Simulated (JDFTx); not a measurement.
# HfB (Fm-3m) in JDFTx: a series of runs

The runs below take HfB through single point, with PBE, PBE+U.

Everything below comes from runs of JDFTx 1.7.0 (patched build). Logs are shortened: lines on timing, memory, paths and dates and some standing lists are left out, and cuts for length are marked. The log counts tension as positive stress, the text compression.

## Step 1: Starting point

The structure is cubic, space group Fm-3m (No. 225). Conventional cell: a = 4.620 Å, b = 4.620 Å, c = 4.620 Å, α = 90.00°, β = 90.00°, γ = 90.00°. Hf (site symmetry m-3m) has 6 B at 2.31 Å as nearest neighbours. B (site symmetry m-3m) has 6 Hf at 2.31 Å as nearest neighbours.

## Step 2: Single point, PBE

Input file HfB.in:

```
lattice \
    0.0000000000     4.3652673479     4.3652673479 \
    4.3652673479     0.0000000000     4.3652673479 \
    4.3652673479     4.3652673479     0.0000000000
coords-type Cartesian
ion Hf     4.3652673479     4.3652673479     4.3652673479 1
ion B      0.0000000000     0.0000000000     0.0000000000 1

ion-species pseudo/Hf.upf
ion-species pseudo/B.upf
elec-cutoff 38 304
elec-ex-corr gga-PBE
kpoint-folding 10 10 10
elec-smearing Fermi 0.0018374661
elec-n-bands 13
electronic-SCF nIterations 100 energyDiffThreshold 1e-09
electronic-minimize nIterations 30 energyDiffThreshold 1e-7
converge-empty-states yes
forces-output-coords Cartesian

dump-name run.$VAR
dump End Ecomponents EigStats BandEigs Kpoints Forces Stress ElecDensity
```

Potentials or basis: PseudoDojo-SR-PBE-0.5-standard with smoothed tails.

Command:

```sh
$ jdftx -c 1 -i HfB.in -o HfB.out
```

The log of the run:

```text
*************** JDFTx 1.7.0 (patched build) ***************

Input parsed successfully to the following command list (including defaults):
[... the input with its defaults ...]

---------- Setting up symmetries ----------

Found 48 point-group symmetries of the bravais lattice
Found 48 space-group symmetries with basis
Applied RMS atom displacement 7.86961e-17 bohrs to make symmetries exact.

---------- Initializing the Grid ----------
R =
[            0      4.36527      4.36527  ]
[      4.36527            0      4.36527  ]
[      4.36527      4.36527            0  ]
unit cell volume = 166.365
G =
[  -0.719679   0.719679   0.719679  ]
[   0.719679  -0.719679   0.719679  ]
[   0.719679   0.719679  -0.719679  ]
Minimum fftbox size, Smin = [  52  52  52  ]
Chosen fftbox size, S = [  54  54  54  ]

---------- Initializing tighter grid for wavefunction operations ----------
R =
[            0      4.36527      4.36527  ]
[      4.36527            0      4.36527  ]
[      4.36527      4.36527            0  ]
unit cell volume = 166.365
G =
[  -0.719679   0.719679   0.719679  ]
[   0.719679  -0.719679   0.719679  ]
[   0.719679   0.719679  -0.719679  ]
Minimum fftbox size, Smin = [  36  36  36  ]
Chosen fftbox size, S = [  36  36  36  ]

---------- Exchange Correlation functional ----------
Initalized PBE GGA exchange.
Initalized PBE GGA correlation.

---------- Setting up pseudopotentials ----------
Width of ionic core gaussian charges (only for fluid interactions / plotting) set to 0

Reading pseudopotential file 'pseudo/Hf.upf':
  'Hf' pseudopotential, 'PBE' functional
  Generated using ONCVPSP code by D. R. Hamann
  12 valence electrons, 4 orbitals, 8 projectors, 1001 radial grid points, with lMax = 3
    5S    l: 0   occupation:  2.0   eigenvalue: -2.462799
    5P    l: 1   occupation:  6.0   eigenvalue: -1.307320
    5D    l: 2   occupation:  2.0   eigenvalue: -0.098817
    6S    l: 0   occupation:  2.0   eigenvalue: -0.187732
  Core radius for overlap checks: 2.38 bohrs.

Reading pseudopotential file 'pseudo/B.upf':
  'B' pseudopotential, 'PBE' functional
  Generated using ONCVPSP code by D. R. Hamann
  3 valence electrons, 2 orbitals, 4 projectors, 1001 radial grid points, with lMax = 1
    2S    l: 0   occupation:  2.0   eigenvalue: -0.347027
    2P    l: 1   occupation:  1.0   eigenvalue: -0.132548
  Core radius for overlap checks: 1.18 bohrs.

Initialized 2 species with 2 total atoms.

Folded 1 k-points by 10x10x10 to 1000 k-points.

---------- Setting up k-points, bands, fillings ----------
Reduced to 47 k-points under symmetry.
Computing the number of bands and number of electrons
Calculating initial fillings.
nElectrons:  15.000000   nBands: 13   nStates: 47

----- Setting up reduced wavefunction bases (one per k-point) -----
average nbasis = 1861.057 , ideal nbasis = 1861.367

---------- Setting up ewald sum ----------
Optimum gaussian width for ewald sums = 1.982629 bohr.
Real space sum over 1331 unit cells with max indices [  5  5  5  ]
Reciprocal space sum over 2197 terms with max indices [  6  6  6  ]

---------- Allocating electronic variables ----------
Initializing wave functions:  linear combination of atomic orbitals
Hf pseudo-atom occupations:   s ( 2 2 )  p ( 6 )  d ( 2 )
B pseudo-atom occupations:   s ( 2 )  p ( 1 )
	FillingsUpdate:  mu: +0.564867747  nElectrons: 15.000000
LCAOMinimize: Iter:   0  F: -52.8793762198188162  |grad|_K:  4.351e-03  alpha:  1.000e+00
	FillingsUpdate:  mu: +0.551348180  nElectrons: 15.000000
LCAOMinimize: Iter:   1  F: -52.9231487373376481  |grad|_K:  2.097e-04  alpha:  4.556e-01  linmin:  2.290e-01  cgtest: -9.579e-01
	FillingsUpdate:  mu: +0.551298979  nElectrons: 15.000000
[... 5 lines of inner loops ...]
LCAOMinimize: Encountered beta<0, resetting CG.
	FillingsUpdate:  mu: +0.551888620  nElectrons: 15.000000
LCAOMinimize: Iter:   5  F: -52.9232541497902105  |grad|_K:  1.375e-07  alpha:  4.591e-01  linmin:  1.441e-04  cgtest: -8.557e-04
LCAOMinimize: Converged (|Delta F|<1.000000e-06 for 2 iters).

-------- Electronic minimization -----------
Will mix electronic density at each iteration.
	FillingsUpdate:  mu: +0.551888620  nElectrons: 15.000000
	FillingsUpdate:  mu: +0.548236096  nElectrons: 15.000000
SCF: Cycle:  0   F: -52.948926174310635   dF: -2.567e-02   |Residual|: 2.301e-02   |deigs|: 2.036e-02
	FillingsUpdate:  mu: +0.546497145  nElectrons: 15.000000
SCF: Cycle:  1   F: -52.949406289627206   dF: -4.801e-04   |Residual|: 1.090e-02   |deigs|: 5.106e-03
	FillingsUpdate:  mu: +0.545392589  nElectrons: 15.000000
SCF: Cycle:  2   F: -52.949450858584967   dF: -4.457e-05   |Residual|: 2.460e-03   |deigs|: 3.634e-03
	FillingsUpdate:  mu: +0.545418539  nElectrons: 15.000000
SCF: Cycle:  3   F: -52.949454094811067   dF: -3.236e-06   |Residual|: 6.713e-04   |deigs|: 1.450e-03
	FillingsUpdate:  mu: +0.545335488  nElectrons: 15.000000
SCF: Cycle:  4   F: -52.949454387539767   dF: -2.927e-07   |Residual|: 3.421e-04   |deigs|: 4.716e-04
	FillingsUpdate:  mu: +0.545374832  nElectrons: 15.000000
SCF: Cycle:  5   F: -52.949454507485648   dF: -1.199e-07   |Residual|: 5.132e-05   |deigs|: 2.423e-04
	FillingsUpdate:  mu: +0.545382157  nElectrons: 15.000000
SCF: Cycle:  6   F: -52.949454518726064   dF: -1.124e-08   |Residual|: 3.208e-05   |deigs|: 1.449e-04
	FillingsUpdate:  mu: +0.545379551  nElectrons: 15.000000
SCF: Cycle:  7   F: -52.949454522200199   dF: -3.474e-09   |Residual|: 8.578e-06   |deigs|: 1.471e-04
	FillingsUpdate:  mu: +0.545379056  nElectrons: 15.000000
SCF: Cycle:  8   F: -52.949454522878128   dF: -6.779e-10   |Residual|: 3.650e-06   |deigs|: 9.297e-05
	FillingsUpdate:  mu: +0.545379147  nElectrons: 15.000000
SCF: Cycle:  9   F: -52.949454523086338   dF: -2.082e-10   |Residual|: 1.008e-05   |deigs|: 1.057e-04
SCF: Converged (|Delta E|<1.000000e-09 for 2 iters).

Setting wave functions to eigenvectors of Hamiltonian
Converging empty states (this may take a while): |deigs|: 9.524e-04

# Stress tensor in Cartesian coordinates [Eh/a0^3]:
[  -0.00104202            0            0  ]
[            0  -0.00104202            0  ]
[            0            0  -0.00104202  ]

# Ionic positions in cartesian coordinates:
ion Hf   4.365267347900000   4.365267347900000   4.365267347900000 1
ion B   0.000000000000000  -0.000000000000000  -0.000000000000000 1

# Forces in Cartesian coordinates:
force Hf  -0.000000000000000   0.000000000000000   0.000000000000000 1
force B  -0.000000000000000   0.000000000000000  -0.000000000000000 1

# Energy components:
   Eewald =      -44.6676344705231330
       EH =        6.5978651656810046
     Eloc =      -25.2850137488218536
      Enl =        2.8311804670233545
      Exc =      -15.5932087854993284
 Exc_core =        6.4232779148771240
       KE =       16.7444959433070260
-------------------------------------
     Etot =      -52.9490375139558012
       TS =        0.0004170091305360
-------------------------------------
        F =      -52.9494545230863380

IonicMinimize: Iter:   0  F: -52.949454523086338  |grad|_K:       -nan
IonicMinimize: None of the convergence criteria satisfied after 0 iterations.

#--- Lowdin population analysis ---
# oxidation-state Hf +0.541
# oxidation-state B -0.520

Dumping 'run.eigStats' ...
	eMin: -1.650187 at state 0 ( [ +0.000000 +0.000000 +0.000000 ] spin 0 )
	HOMO: +0.544643 at state 13 ( [ +0.000000 +0.100000 -0.200000 ] spin 0 )
	mu  : +0.545378
	LUMO: +0.545666 at state 36 ( [ +0.100000 +0.300000 +0.500000 ] spin 0 )
	eMax: +1.081075 at state 5 ( [ +0.000000 +0.000000 +0.500000 ] spin 0 )
	HOMO-LUMO gap: +0.001023
	Optical gap  : +0.021062 at state 31 ( [ +0.100000 +0.200000 +0.300000 ] spin 0 )
Done!
```

It took 30 s on 1 thread of Intel Xeon 6975P-C (Granite Rapids), shared host; peak memory 0.12 GiB.

Results:

* Free energy: -1440.8281 eV
* Pressure: 30.7 GPa
* Band gap on the k mesh: none (metal or under the smearing width)
* Loewdin charges: Hf +0.54; B -0.52 e

Caveat: the pressure on the cell as given is tens of GPa. Spin-orbit coupling is left out, which matters for the levels of Hf.

## Step 3: Single point, PBE+U

HfB.in: that of step 2 with these lines changed.

```diff
@@ -15,2 +15,3 @@
 elec-n-bands 13
+add-U Hf d 0.036749
 electronic-SCF nIterations 100 energyDiffThreshold 1e-09
@@ -21,2 +22,2 @@
 dump-name run.$VAR
-dump End Ecomponents EigStats BandEigs Kpoints Forces Stress ElecDensity
+dump End Ecomponents EigStats BandEigs Kpoints Forces Stress ElecDensity RhoAtom Dtot KEdensity
```

Potentials or basis: PseudoDojo-SR-PBE-0.5-standard with smoothed tails.

Command:

```sh
$ jdftx -c 1 -i HfB.in -o HfB.out
```

Wall time 32 s (1 thread of Intel Xeon 6975P-C (Granite Rapids), shared host); peak memory 0.12 GiB.

Results (log left out):

* Free energy: -1439.6705 eV
* Pressure: 29.1 GPa
* Band gap on the k mesh: none (metal or under the smearing width)
* Loewdin charges: Hf +0.53; B -0.51 e

Levels at points of the mesh, in eV from the Fermi level:
```tsv
k point	band 5	band 6	band 7	band 8	band 9	band 10
(0.00, 0.00, 0.00)	-9.49	2.28	2.28	2.28	4.04	4.04
(0.00, 0.00, 0.50)	-4.99	-3.99	-1.44	-1.44	6.63	6.63
(0.00, 0.50, 0.50)	-7.10	-1.04	-0.84	2.45	2.45	6.25
```

Eigenvalues of the final occupation matrices:
```
     site  spin  trace               eigenvalues
atom 1 Hf     1   3.02  0.53 0.53 0.53 0.71 0.71
```

Caveat: the pressure on the cell as given is tens of GPa; U without spin polarisation on a metal has little footing; the U is typed as a test and isn't derived for this compound. Spin-orbit coupling is left out, which matters for the levels of Hf.

## Step 4: Single point, PBE+U

HfB.in: that of step 3 with these lines changed.

```diff
@@ -15,3 +15,3 @@
 elec-n-bands 13
-add-U Hf d 0.036749
+add-U Hf d 0.073499
 electronic-SCF nIterations 100 energyDiffThreshold 1e-09
@@ -22,2 +22,2 @@
 dump-name run.$VAR
-dump End Ecomponents EigStats BandEigs Kpoints Forces Stress ElecDensity RhoAtom Dtot KEdensity
+dump End Ecomponents EigStats BandEigs Kpoints Forces Stress ElecDensity RhoAtom
```

Command:

```sh
$ jdftx -c 1 -i HfB.in -o HfB.out
```

Wall time 33 s (1 thread of Intel Xeon 6975P-C (Granite Rapids), shared host); peak memory 0.12 GiB.

The run converged. Its results:

- Free energy: -1438.5169 eV
- Pressure: 27.7 GPa
- Band gap on the k mesh: none (metal or under the smearing width)
- Loewdin charges: Hf +0.53; B -0.50 e

Levels at points of the mesh, in eV from the Fermi level:
```
           k point  band 5  band 6  band 7  band 8  band 9  band 10
(0.00, 0.00, 0.00)   -9.43    2.33    2.33    2.33    4.09     4.09
(0.00, 0.00, 0.50)   -4.98   -3.93   -1.52   -1.52    6.69     6.69
(0.00, 0.50, 0.50)   -7.50   -1.01   -0.78    2.50    2.50     6.22
```

Eigenvalues of the final occupation matrices:
```csv
site,spin,trace,eigenvalues
atom 1 Hf,1,3.02,0.53 0.53 0.53 0.72 0.72
```

Caveat: U without spin polarisation on a metal has little footing; the U is typed as a test and isn't derived for this compound.

## Step 5: Single point, PBE+U

HfB.in: that of step 4 with these lines changed.

```diff
@@ -15,3 +15,3 @@
 elec-n-bands 13
-add-U Hf d 0.073499
+add-U Hf d 0.110248
 electronic-SCF nIterations 100 energyDiffThreshold 1e-09
@@ -22,2 +22,2 @@
 dump-name run.$VAR
-dump End Ecomponents EigStats BandEigs Kpoints Forces Stress ElecDensity RhoAtom
+dump End Ecomponents EigStats BandEigs Kpoints Forces Stress ElecDensity RhoAtom Dtot KEdensity
```

Command:

```sh
$ jdftx -c 1 -i HfB.in -o HfB.out
```

Run time: 32 s. Hardware: 1 thread of Intel Xeon 6975P-C (Granite Rapids), shared host; peak memory 0.12 GiB.

It converged, with:

| Quantity | Value |
| --- | --- |
| Free energy | -1437.3678 eV |
| Pressure | 26.4 GPa |
| Band gap on the k mesh | none (metal or under the smearing width) |
| Loewdin charges | Hf +0.52; B -0.50 e |

Levels at points of the mesh, in eV from the Fermi level:
```
           k point  band 4  band 5  band 6  band 7  band 8  band 9  band 10
(0.00, 0.00, 0.00)  -27.98   -9.38    2.39    2.39    2.39    4.04     4.04
(0.00, 0.00, 0.50)  -28.06   -4.95   -3.87   -1.60   -1.60    6.74     6.74
(0.00, 0.50, 0.50)  -28.24   -7.92   -0.97   -0.72    2.56    2.56     6.17
```

Eigenvalues of the final occupation matrices:
| site | spin | trace | eigenvalues |
| --- | --- | --- | --- |
| atom 1 Hf | 1 | 3.02 | 0.52 0.52 0.52 0.73 0.73 |

Caveat: U without spin polarisation on a metal has little footing; the U is typed as a test and isn't derived for this compound.

## Step 6: The runs side by side

```csv
level,U,gap on the mesh (eV),pressure (GPa)
PBE,-,none,30.7
PBE+U,Hf d U = 1 eV,none,29.1
PBE+U,Hf d U = 2 eV,none,27.7
PBE+U,Hf d U = 3 eV,none,26.4
```

Alike in all rows: task single point; potentials or basis PseudoDojo-SR-PBE-0.5-standard with smoothed tails; no spin polarisation; cell as given; k mesh 10 × 10 × 10; cutoff (eV) 1034; smearing fermi-dirac 0.05 eV.

Every run on the cell as given and a fine mesh finds a metal. The pressure there spans 26.4 GPa (PBE+U) to 30.7 GPa (PBE); a positive pressure means that this level wants a larger cell, a negative one a smaller.

Caveats: U without spin polarisation on a metal has little footing (some runs); the U is typed as a test and isn't derived for this compound (some runs); the pressure on the cell as given is tens of GPa (some runs).

Total energies depend on the potentials used, so only differences within one code and one set of settings carry meaning.
